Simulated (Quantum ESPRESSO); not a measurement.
# HfTeS under changes of volume

One of the cells (27.761 Å³/atom); the others are scaled copies at fixed shape and fractional positions:

```
Hf Te S
1.0
     3.81538    0.00000    0.00000
    -1.90769    3.30422    0.00000
     0.00000    0.00000    6.60612
Hf Te S
1 1 1
Direct
  0.33333 0.66667 0.02986
  0.00000 0.00000 0.74743
  0.66667 0.33333 0.22271
```

The cell comes from a database or a generator and needn't be the stable form of this composition.

```yaml
Program: Quantum ESPRESSO 7.5
Functional: LDA
Potentials_or_basis: GBRV 1.5 LDA
Cutoff: 612 eV
Density_cutoff: 4898 eV
k_mesh: 8 × 8 × 4
Occupations: fermi-dirac, width 0.05 eV
Spin: no spin polarisation
```

```tsv
volume (Å³/atom)	energy over the lowest point (meV/atom)	pressure (GPa)	largest force (eV/Å)
26.095	0.00	0.7	0.663
26.650	0.24	-1.0	0.383
27.206	6.17	-2.6	0.184
27.761	17.21	-4.0	0.269
28.316	32.82	-5.2	0.461
28.871	52.54	-6.3	0.639
29.426	?	?	?
```

Q: What does the run at 29.426 Å³/atom give?

A: Energy over the lowest point 75.93 meV/atom; pressure -7.4 GPa; largest force 0.804 eV/Å.

Worked out: A Birch-Murnaghan fit of order 3 (a polynomial in V^(-2/3)) to the other rows has its minimum at 26.35 Å³/atom with B0 = V·E''(V) = 83 GPa and B' = 4.2 at fixed shape and positions, which overstates the stiffness. It gives 75.95 meV/atom at 29.426 Å³/atom, against the run's 75.93, and -dE/dV = -7.3 GPa, against -7.4.

Energies are extrapolated to zero smearing.

Run times: 7 timed runs behind this (LDA single point; inputs of 3 atoms) took 34 to 38 s of wall time each (median 35 s), on 2 MPI ranks of Arm Neoverse V1. Launch command: `OMP_NUM_THREADS=1 mpirun -n 2 pw.x -nk 2 -in pw.in > pw.out`. The hosts were shared with other jobs, which can slow a run.
